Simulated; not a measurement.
# InSe: vibrational, elastic and dielectric response

This session takes InSe and sets out to relax to small forces and stress, compute the phonons at Γ and, if it has a gap, its response to an electric field, read the electric field gradients at the nuclei and get the elastic tensor.

Computed with an electronic-structure code (DFT PBE, scalar-relativistic, plane waves, PAW, unless a step's input says otherwise).

3 further runs of the same task are left out: 3 set aside as unsound or not needed.

## 1. Starting point

The structure is monoclinic, space group C2/m (No. 12). Conventional cell: a = 11.497 Å, b = 4.127 Å, c = 5.680 Å, α = 90.00°, β = 108.28°, γ = 90.00°. In (site symmetry m) is surrounded by 3 Se at 2.70 to 2.72 Å and 1 In at 2.83 Å. Se (site symmetry m) is surrounded by 3 In at 2.70 to 2.72 Å.

Structure file:

```cif
data_structure
_symmetry_space_group_name_H-M 'P 1'
_symmetry_Int_Tables_number 1
_cell_length_a 6.1075
_cell_length_b 6.1075
_cell_length_c 5.6797
_cell_angle_alpha 107.173
_cell_angle_beta 107.173
_cell_angle_gamma 39.491
_cell_volume 127.93
loop_
_atom_site_label
_atom_site_type_symbol
_atom_site_fract_x
_atom_site_fract_y
_atom_site_fract_z
_atom_site_occupancy
In1 In 0.88793 0.88793 0.05329 1
In2 In 0.11207 0.11207 0.94671 1
Se1 Se 0.66620 0.66620 0.69410 1
Se2 Se 0.33380 0.33380 0.30590 1
```

This cell was relaxed beforehand with the same method: volume 31.98 Å³/atom, gap on the mesh 1.07 eV.

## 2. A stricter relaxation

Response runs need a geometry at rest under their own mesh and occupations; hence this stricter relaxation.

File input.yaml:

```yaml
crystal:
  lattice:
    - [5.7469672471, -2.0633479938, -0.1277512968]
    - [5.7469672471, 2.0633479938, -0.1277512968]
    - [-1.6614146243, 0.0, 5.431320928]
  atoms:
    - { symbol: In, position: [0.887931012, 0.887931012, 0.0532932921] }
    - { symbol: In, position: [0.112068988, 0.112068988, 0.9467067079] }
    - { symbol: Se, position: [0.6661962045, 0.6661962045, 0.6941016456] }
    - { symbol: Se, position: [0.3338037955, 0.3338037955, 0.3058983544] }
basis:
  ecutwfc: 420
kpoints:
  mp_grid: { grid: [8, 8, 6] }
hamiltonian:
  xc: pbe
scf:
  occupations: { method: fixed }
output:
  forces: true
  stress: true
  eigenvalues: true
relax:
  adjacent_minimum: "off"
  f_tol: 0.001
  max_steps: 60
  cell: { stress_tol: 0.01 }
```

Command:

```bash
dft run input.yaml --threads 1 --pin off --max-ram 3072MiB --backend cpu --events-out ev --progress --plain --runs-dir out
```

The program printed:

```text
Warning: RAYON_NUM_THREADS=1 ignored (pool sized by the plan → 1); use --threads N
Engine: dft, aarch64-unknown-linux-gnu
Pseudopotentials: kind: paw
Pseudopotential: In, paw, valence charge 13, recommended cutoff 420 eV (normal), In.paw
Pseudopotential: Se, paw, valence charge 16, recommended cutoff 420 eV (normal), Se.paw
Functional definition: PBE
  parameter kappa = 0.804
  parameter beta = 0.06672455060314922
  exchange = pbe_x(kappa = kappa, mu = beta*pi^2/3)
  correlation = pbe_c(beta = beta)
Crystal: 4 atoms, lattice volume = 127.933 Å³
Basis set: ecut = 420 eV, 2501 PW (Γ), exchange–correlation on 90×90×80 points (8 copies of the dense FFT grid, shifted against one another)
Bands: 35, of which v1, the nominal top of the filled ones, is band 29 counted from 1 (28 counted from 0)
Symmetry: 4 space group operations
Space group: C2/m (ITA 12), of the structure as read, at distance tolerance 5.0e-5 Å
k-points: 114 of 384
Non-local potential: In, projectors of the file, l = 0: 2, l = 1: 2, l = 2: 2, l = 3: 2
Non-local potential: Se, projectors of the file, l = 0: 2, l = 1: 2, l = 2: 3, l = 3: 1
PAW form: soft (Blöchl's): semilocal exchange-correlation on the pseudo side does not see the compensation charge
PAW one-centre angular grid: In, 590 points (default); XC on 64 Gauss nodes
PAW one-centre angular grid: Se, 590 points (default); XC on 64 Gauss nodes
Initial density: superposition of atomic densities (neutral atoms: chi_scale 0, normalization atom), corrected by the library's trained network
Initial wavefunctions: pseudopotential atomic-orbital guess
Functional: x = pbe(κ = 0.804, μ = 0.2195149727645171), c = pbe(β = 0.06672455060314922)
SCF iter   1: F=—  HF=-22135.814041 eV  |F-HF|=—  |Δ(HF+E_count)|=         —  Δρ=1.46e-3  dr2=2.95e-3  ethr=1.77e-3  ⟨swp⟩=5.0  Hψ=13465  notcnv=0  defer=446
preconditioner: auto → Resta (q_TF=auto, 2.391 Å⁻¹)  ε∞=3.2  [insulator: Δε(μ)=1.084 eV  Ē_g=13.755 eV  n_scr=36 (ndim 8)  ℏωp=20.2 eV  f_vac=0.145  ε∞_Penn≈3.2]
SCF iter   2: F=—  HF=-22135.811358 eV  |F-HF|=—  |Δ(HF+E_count)|=   2.68e-3  Δρ=7.89e-4  dr2=6.58e-4  ethr=5.08e-6  ⟨swp⟩=2.1  Hψ=7307  notcnv=0  defer=456
SCF iter   3: F=—  HF=-22135.811476 eV  |F-HF|=—  |Δ(HF+E_count)|=   1.18e-4  Δρ=3.02e-4  dr2=1.18e-4  ethr=1.13e-6  ⟨swp⟩=2.0  Hψ=6204  notcnv=0  defer=456
SCF iter   4: F=—  HF=-22135.811549 eV  |F-HF|=—  |Δ(HF+E_count)|=   7.36e-5  Δρ=7.76e-5  dr2=9.74e-6  ethr=2.04e-7  ⟨swp⟩=2.0  Hψ=5071  notcnv=0  defer=456
SCF iter   5: F=—  HF=-22135.811558 eV  |F-HF|=—  |Δ(HF+E_count)|=   8.35e-6  Δρ=2.41e-5  dr2=1.25e-6  ethr=1.68e-8  ⟨swp⟩=2.0  Hψ=5987  notcnv=0  defer=170
SCF iter   6: F=—  HF=-22135.811559 eV  |F-HF|=—  |Δ(HF+E_count)|=   8.80e-7  Δρ=8.28e-6  dr2=1.62e-7  ethr=2.16e-9  ⟨swp⟩=2.0  Hψ=7127  notcnv=0  defer=170
SCF iter   7: F=-22135.811559 eV  HF=-22135.811559 eV  |F-HF|=8.88e-9  |Δ(HF+E_count)|=   1.35e-7  Δρ=4.83e-6  dr2=2.21e-8  ethr=1.72e-10  ⟨swp⟩=10.0  Hψ=20795  notcnv=0
SCF 1 converged in 7 iterations: F = -22135.811559 eV  dr2 = 2.21e-8
relax step   1: F+E_penalty+E_count = -22135.81155872 eV  Δ(F+E_penalty+E_count) = +0.000e0 eV  max|allowed force component| = 2.811e-3 eV/Å  Δτ_max = 0.0000 Å  P = +0.012 GPa  Ω = 127.933 Å³  (7 SCF iters, dr2 threshold 1.00e-7 eV, accepted)
Crystal: 4 atoms, lattice volume = 127.992 Å³
Initial density: handed on by an earlier stage of this run
Initial wavefunctions: those handed on with the density
iter 1 solved again at ethr=9.30e-9 eV; its pass at ethr=3.10e-3 eV (dr2=5.40e-6 eV) is discarded
SCF iter   1: F=—  HF=-22135.811572 eV  |F-HF|=—  |Δ(HF+E_count)|=         —  Δρ=5.42e-5  dr2=3.88e-6  ethr=9.30e-9  ⟨swp⟩=3.0  Hψ=17488  notcnv=0  defer=171
preconditioner: auto → Resta (q_TF=auto, 2.391 Å⁻¹)  ε∞=3.2  [insulator: Δε(μ)=1.070 eV  Ē_g=13.745 eV  n_scr=36 (ndim 8)  ℏωp=20.2 eV  f_vac=0.148  ε∞_Penn≈3.2]
SCF iter   2: F=—  HF=-22135.811569 eV  |F-HF|=—  |Δ(HF+E_count)|=   2.48e-6  Δρ=2.53e-5  dr2=7.83e-7  ethr=6.69e-9  ⟨swp⟩=2.0  Hψ=5695  notcnv=0  defer=171
SCF iter   3: F=—  HF=-22135.811569 eV  |F-HF|=—  |Δ(HF+E_count)|=   3.68e-8  Δρ=7.15e-6  dr2=7.42e-8  ethr=1.35e-9  ⟨swp⟩=2.7  Hψ=5549  notcnv=0  defer=171
SCF iter   4: F=-22135.811569 eV  HF=-22135.811569 eV  |F-HF|=2.45e-9  |Δ(HF+E_count)|=   3.76e-8  Δρ=1.18e-6  dr2=1.74e-9  ethr=6.81e-12  ⟨swp⟩=7.0  Hψ=21229  notcnv=0
SCF 2 converged in 4 iterations: F = -22135.811569 eV  dr2 = 1.74e-9
relax step   2: F+E_penalty+E_count = -22135.81156910 eV  Δ(F+E_penalty+E_count) = -1.038e-5 eV  max|allowed force component| = 4.931e-3 eV/Å  Δτ_max = 0.0005 Å  P = -0.002 GPa  Ω = 127.992 Å³  energy of the carried Pulay correction = -9.731e-6 eV  (4 SCF iters, dr2 threshold 3.95e-9 eV, accepted)
Crystal: 4 atoms, lattice volume = 128.243 Å³
Basis set: ecut = 420 eV, 2509 PW (Γ), exchange–correlation on 90×90×80 points (8 copies of the dense FFT grid, shifted against one another)
iter 1 solved again at ethr=1.04e-7 eV; its pass at ethr=3.10e-3 eV (dr2=6.03e-5 eV) is discarded
SCF iter   1: F=—  HF=-22135.811590 eV  |F-HF|=—  |Δ(HF+E_count)|=         —  Δρ=2.30e-4  dr2=5.06e-5  ethr=1.04e-7  ⟨swp⟩=3.3  Hψ=17789  notcnv=0  defer=455
preconditioner: auto → Resta (q_TF=auto, 2.390 Å⁻¹)  ε∞=3.2  [insulator: Δε(μ)=1.077 eV  Ē_g=13.743 eV  n_scr=36 (ndim 8)  ℏωp=20.2 eV  f_vac=0.149  ε∞_Penn≈3.2]
SCF iter   2: F=—  HF=-22135.811576 eV  |F-HF|=—  |Δ(HF+E_count)|=   1.37e-5  Δρ=1.02e-4  dr2=7.02e-6  ethr=8.73e-8  ⟨swp⟩=2.2  Hψ=5050  notcnv=0  defer=171
SCF iter   3: F=—  HF=-22135.811574 eV  |F-HF|=—  |Δ(HF+E_count)|=   1.55e-6  Δρ=2.36e-5  dr2=4.62e-7  ethr=1.21e-8  ⟨swp⟩=2.0  Hψ=6672  notcnv=0  defer=168
SCF iter   4: F=—  HF=-22135.811577 eV  |F-HF|=—  |Δ(HF+E_count)|=   2.80e-6  Δρ=7.09e-6  dr2=7.10e-8  ethr=7.97e-10  ⟨swp⟩=2.0  Hψ=7128  notcnv=0  defer=168
SCF iter   5: F=—  HF=-22135.811577 eV  |F-HF|=—  |Δ(HF+E_count)|=   4.29e-8  Δρ=2.08e-6  dr2=6.61e-9  ethr=1.22e-10  ⟨swp⟩=2.0  Hψ=7128  notcnv=0  defer=168
SCF iter   6: F=-22135.811577 eV  HF=-22135.811577 eV  |F-HF|=1.18e-9  |Δ(HF+E_count)|=   8.53e-9  Δρ=6.62e-7  dr2=8.49e-10  ethr=2.62e-12  ⟨swp⟩=9.2  Hψ=19787  notcnv=0
SCF 3 converged in 6 iterations: F = -22135.811577 eV  dr2 = 8.49e-10
relax step   3: F+E_penalty+E_count = -22135.81157725 eV  Δ(F+E_penalty+E_count) = -8.150e-6 eV  max|allowed force component| = 7.716e-3 eV/Å  Δτ_max = 0.0031 Å  P = -0.009 GPa  Ω = 128.243 Å³  energy of the carried Pulay correction = -5.153e-5 eV  (6 SCF iters, dr2 threshold 1.52e-9 eV, accepted)
[... 12 lines left out ...]
relax step   4: F+E_penalty+E_count = -22135.81149309 eV  Δ(F+E_penalty+E_count) = +8.416e-5 eV  max|allowed force component| = 8.727e-3 eV/Å  Δτ_max = 0.0190 Å  P = -0.024 GPa  Ω = 129.813 Å³  energy of the carried Pulay correction = -3.098e-4 eV  (7 SCF iters, dr2 threshold 3.72e-9 eV, accepted)
[... 11 lines left out ...]
relax step   5: F+E_penalty+E_count = -22135.81141324 eV  Δ(F+E_penalty+E_count) = +7.985e-5 eV  max|allowed force component| = 1.048e-2 eV/Å  Δτ_max = 0.0144 Å  P = +0.012 GPa  Ω = 130.789 Å³  energy of the carried Pulay correction = -4.677e-4 eV  (6 SCF iters, dr2 threshold 1.33e-8 eV, accepted)
[... 10 lines left out ...]
relax step   6: F+E_penalty+E_count = -22135.81141077 eV  Δ(F+E_penalty+E_count) = +2.467e-6 eV  max|allowed force component| = 2.412e-3 eV/Å  Δτ_max = 0.0023 Å  P = +0.002 GPa  Ω = 130.999 Å³  energy of the carried Pulay correction = -5.015e-4 eV  (5 SCF iters, dr2 threshold 6.86e-9 eV, accepted)
[... 10 lines left out ...]
relax step   7: F+E_penalty+E_count = -22135.81140347 eV  Δ(F+E_penalty+E_count) = +7.306e-6 eV  max|allowed force component| = 1.498e-3 eV/Å  Δτ_max = 0.0021 Å  P = -0.001 GPa  Ω = 131.120 Å³  energy of the carried Pulay correction = -5.208e-4 eV  (6 SCF iters, dr2 threshold 6.37e-10 eV, accepted)
[... 10 lines left out ...]
relax step   8: F+E_penalty+E_count = -22135.81139978 eV  Δ(F+E_penalty+E_count) = +3.684e-6 eV  max|allowed force component| = 2.958e-4 eV/Å  Δτ_max = 0.0010 Å  P = -0.001 GPa  Ω = 131.152 Å³  energy of the carried Pulay correction = -5.259e-4 eV  (6 SCF iters, dr2 threshold 1.40e-10 eV, accepted)
Initial wavefunctions: pseudopotential atomic-orbital guess (no wavefunctions were taken with the density)
iter 1 solved again at ethr=3.03e-7 eV; its pass at ethr=3.10e-3 eV (dr2=1.76e-4 eV) is discarded
SCF iter   1: F=—  HF=-22135.802399 eV  |F-HF|=—  |Δ(HF+E_count)|=         —  Δρ=4.22e-4  dr2=7.80e-6  ethr=3.03e-7  ⟨swp⟩=2.1  Hψ=21734  notcnv=0  defer=456
preconditioner: auto → Resta (q_TF=auto, 2.381 Å⁻¹)  ε∞=3.1  [insulator: Δε(μ)=1.087 eV  Ē_g=13.741 eV  n_scr=36 (ndim 8)  ℏωp=20.0 eV  f_vac=0.170  ε∞_Penn≈3.1]
SCF iter   2: F=—  HF=-22135.809387 eV  |F-HF|=—  |Δ(HF+E_count)|=   6.99e-3  Δρ=2.12e-4  dr2=1.45e-6  ethr=1.34e-8  ⟨swp⟩=2.6  Hψ=6006  notcnv=0  defer=456
SCF iter   3: F=—  HF=-22135.811749 eV  |F-HF|=—  |Δ(HF+E_count)|=   2.36e-3  Δρ=5.43e-5  dr2=2.01e-7  ethr=2.49e-9  ⟨swp⟩=3.7  Hψ=8543  notcnv=0  defer=421
SCF iter   4: F=—  HF=-22135.811910 eV  |F-HF|=—  |Δ(HF+E_count)|=   1.61e-4  Δρ=9.35e-6  dr2=4.13e-8  ethr=3.46e-10  ⟨swp⟩=2.0  Hψ=7127  notcnv=0  defer=435
SCF iter   5: F=—  HF=-22135.811914 eV  |F-HF|=—  |Δ(HF+E_count)|=   4.23e-6  Δρ=1.55e-6  dr2=6.54e-9  ethr=7.12e-11  ⟨swp⟩=2.0  Hψ=7127  notcnv=0  defer=439
SCF iter   6: F=—  HF=-22135.811914 eV  |F-HF|=—  |Δ(HF+E_count)|=   3.61e-8  Δρ=4.71e-7  dr2=7.26e-10  ethr=1.13e-11  ⟨swp⟩=2.0  Hψ=4807  notcnv=0  defer=441
SCF iter   7: F=—  HF=-22135.811914 eV  |F-HF|=—  |Δ(HF+E_count)|=   1.27e-9  Δρ=9.71e-8  dr2=1.50e-11  ethr=1.25e-12  ⟨swp⟩=2.0  Hψ=4847  notcnv=0  defer=441
SCF iter   8: F=-22135.811914 eV  HF=-22135.811914 eV  |F-HF|=3.64e-12  |Δ(HF+E_count)|=  4.00e-11  Δρ=2.43e-8  dr2=8.72e-13  ethr=1.00e-12  ⟨swp⟩=10.9  Hψ=23734  notcnv=0
SCF 9 converged in 8 iterations: F = -22135.811914 eV  dr2 = 8.72e-13
relax step   9: F+E_penalty+E_count = -22135.81191414 eV  Δ(F+E_penalty+E_count) = -5.144e-4 eV  max|allowed force component| = 3.767e-4 eV/Å  Δτ_max = 0.0000 Å  P = -0.003 GPa  Ω = 131.152 Å³  stress off target by 4.41e-3 GPa  SCF on the basis re-selected at this cell (its energy is not comparable with the rows above)  (8 SCF iters)
basis re-selected at this cell: Δ(F+E_penalty+E_count) = -5.144e-4 eV, ΔP = -0.002 GPa vs the last step (what re-selecting the basis moved, of the pressure what is left beyond the Pulay correction that the steps carried, after the strain that the cell walked since its last selection, with what the two solves' SCF thresholds leave and, on support functions, any second-order correction that the steps lacked; it is no measure of the basis error at this ecutwfc). This SCF's stress stands 4.41e-3 GPa from its target on what of the cell is left free (relax.cell.stress_tol is 1.00e-2 GPa) and its largest allowed force component is 3.77e-4 eV/Å (relax.f_tol is 1.00e-3 eV/Å): within both
SCF converged after 8 iterations
Free energy (F): -22135.811914 eV
Harris-Foulkes:  -22135.811914 eV  (|F-HF|=3.64e-12)
Internal energy: -22135.811914 eV  (E = F + TS)
E sigma→0 (E₀):  -22135.811914 eV
Fermi energy:    5.737507 eV
--- Per-component energies (eV) ---
  E_band       = -981.641021
  E_kinetic    = 720.446377
  E_local      = -8505.736197  (includes V_loc(G=0)·N_el)
  E_nonlocal   = -457.000686
  E_hartree    = 3911.353022
  E_xc         = -637.710459
  E_vxc        = -393.039562  (∫ρ·V_xc dr)
  E_paw        = -12132.563653  (= ΣΔE_a)
  E_vpaw       = -169.015836  (= ΣTr[D̂ρ^β])
  E_aug_tail   = -0.001144  (compensation charges beyond the density's cutoff)
  E_ewald      = -5034.599174
  E_smearing   = -0.000000  (= −TS)
  E_closure    = 0.000000  (closes the sum)
  Σ components = -22135.811914   (vs F -22135.811914, Δ=0.00e0)
--- Forces (eV/Å), atoms counted from 1 ---
  atom   1  In     0.00016511     0.00000000    -0.00008471
  atom   2  In    -0.00016511    -0.00000000     0.00008471
  atom   3  Se    -0.00025651     0.00000000     0.00037667
  atom   4  Se     0.00025651    -0.00000000    -0.00037667
  max |Σ_I F_I| component: 0.00e0 eV/Å
--- Stress (GPa, compression-positive) ---
       -0.001279      -0.000000       0.001922
       -0.000000      -0.003494       0.000000
        0.001922       0.000000      -0.003233
  P = ⅓ Tr σ = -0.0027 GPa (-0.027 kbar)
--- Band table (eV; the first three rows and the last of 114) ---
  k-point 0: bands = ["-41.3359", "-41.3359", "-41.3351", "-41.3351", "-41.3174", "-41.3172", "-41.3096", "-41.3094", "-41.3036", "-41.3036", "-8.8479", "-8.7464", "-8.5837", "-8.5413", "-8.5092", "-8.5076", "-8.4552", "-8.4338", "-8.3928", "-8.2534", "-7.2388", "-5.9877", "0.5544", "1.9291", "2.4102", "3.7689", "3.8490", "4.6065", "4.6280", "7.7941", "8.2033", "8.9112", "10.2493", "11.1766", "11.1947"]
  k-point 1: bands = ["-41.3359", "-41.3359", "-41.3351", "-41.3351", "-41.3174", "-41.3172", "-41.3096", "-41.3094", "-41.3037", "-41.3036", "-8.8504", "-8.7460", "-8.5838", "-8.5410", "-8.5092", "-8.5079", "-8.4550", "-8.4337", "-8.3929", "-8.2539", "-7.1890", "-6.0518", "0.5144", "1.7953", "2.5886", "3.8634", "3.9313", "4.6067", "4.7301", "7.4747", "7.8069", "9.2709", "10.1198", "11.1504", "11.6926"]
  k-point 2: bands = ["-41.3359", "-41.3359", "-41.3351", "-41.3351", "-41.3174", "-41.3172", "-41.3096", "-41.3094", "-41.3037", "-41.3036", "-8.8553", "-8.7452", "-8.5838", "-8.5405", "-8.5093", "-8.5085", "-8.4548", "-8.4337", "-8.3930", "-8.2551", "-7.0698", "-6.1996", "0.4381", "1.6042", "2.9810", "3.8941", "4.2209", "4.6047", "4.7910", "7.0737", "7.4212", "9.3905", "9.9258", "11.3974", "11.7772"]
  k-point 113: bands = ["-41.3359", "-41.3359", "-41.3351", "-41.3350", "-41.3174", "-41.3173", "-41.3095", "-41.3095", "-41.3037", "-41.3036", "-8.8083", "-8.7472", "-8.6433", "-8.6064", "-8.5323", "-8.5108", "-8.4776", "-8.4050", "-8.3216", "-8.2432", "-7.0377", "-6.1063", "-0.2019", "1.1045", "3.2984", "3.8727", "4.5085", "4.6384", "5.4520", "7.5930", "8.4119", "9.4565", "10.6578", "10.9061", "11.7192"]
--- Relaxed structure (8 steps of the walk, 8 accepted, 1 SCFs on fresh bases) ---
  F+E_penalty+E_count = -22135.81191414 eV   max|allowed force component| = 3.767e-4 eV/Å   (the final SCF, on the basis selected at the relaxed cell)
  cell:  # Å, volume = 131.1516 Å³
    - [5.720859605158077, -2.0602950962197317, -0.1420196299913129]
    - [5.720859605158077, 2.0602950962197317, -0.14201962999131287]
    - [-1.6634941270972436, 3.8532723928621673e-17, 5.604856889126512]
  atoms:
    - { symbol: In, position: [0.8878446833548642, 0.8878446833548642, 0.053485916057074104] }
    - { symbol: In, position: [0.11215531664513596, 0.11215531664513598, 0.9465140839429261] }
    - { symbol: Se, position: [0.667245087538925, 0.667245087538925, 0.7014501782034069] }
    - { symbol: Se, position: [0.33275491246107525, 0.33275491246107525, 0.29854982179659334] }
```

It took 4.3 min on 1 thread of Arm Neoverse V2, shared host; peak memory 0.66 GiB.

Step by step:

```csv
step,E - E(step 1) (eV/cell),largest force component (eV/Å),pressure (GPa),volume (Å³)
1,0.0000,0.0028,0.01,127.93
2,0.0000,0.0049,0.00,127.99
3,0.0000,0.0077,-0.01,128.24
4,0.0001,0.0087,-0.02,129.81
5,0.0001,0.0105,0.01,130.79
6,0.0001,0.0024,0.00,131.00
7,0.0002,0.0015,0.00,131.12
8,0.0002,0.0003,0.00,131.15
9,-0.0004,0.0004,0.00,131.15
```

Step 1 is the start. Step 9 repeats the geometry before it on a plane-wave basis chosen anew for that cell, so its energy need not be comparable with the rows above.

Lengths and angles in the start's conventional setting:

|  | before | after | change |
| --- | --- | --- | --- |
| a (Å) | 11.497 | 11.445 | -0.4 % |
| b (Å) | 4.127 | 4.121 | -0.1 % |
| c (Å) | 5.680 | 5.847 | +2.9 % |
| β (°) | 108.28 | 107.95 | -0.3 % |
| volume (Å³/atom) | 31.98 | 32.79 | +2.5 % |
| shortest distance (Å) | 2.695 | 2.693 | -0.1 % |
| space group (0.01 Å) | C2/m | C2/m | same |

The run keeps the 4 symmetry operations of the start, so it could not have lowered the symmetry.

[end of part 1 of 3]
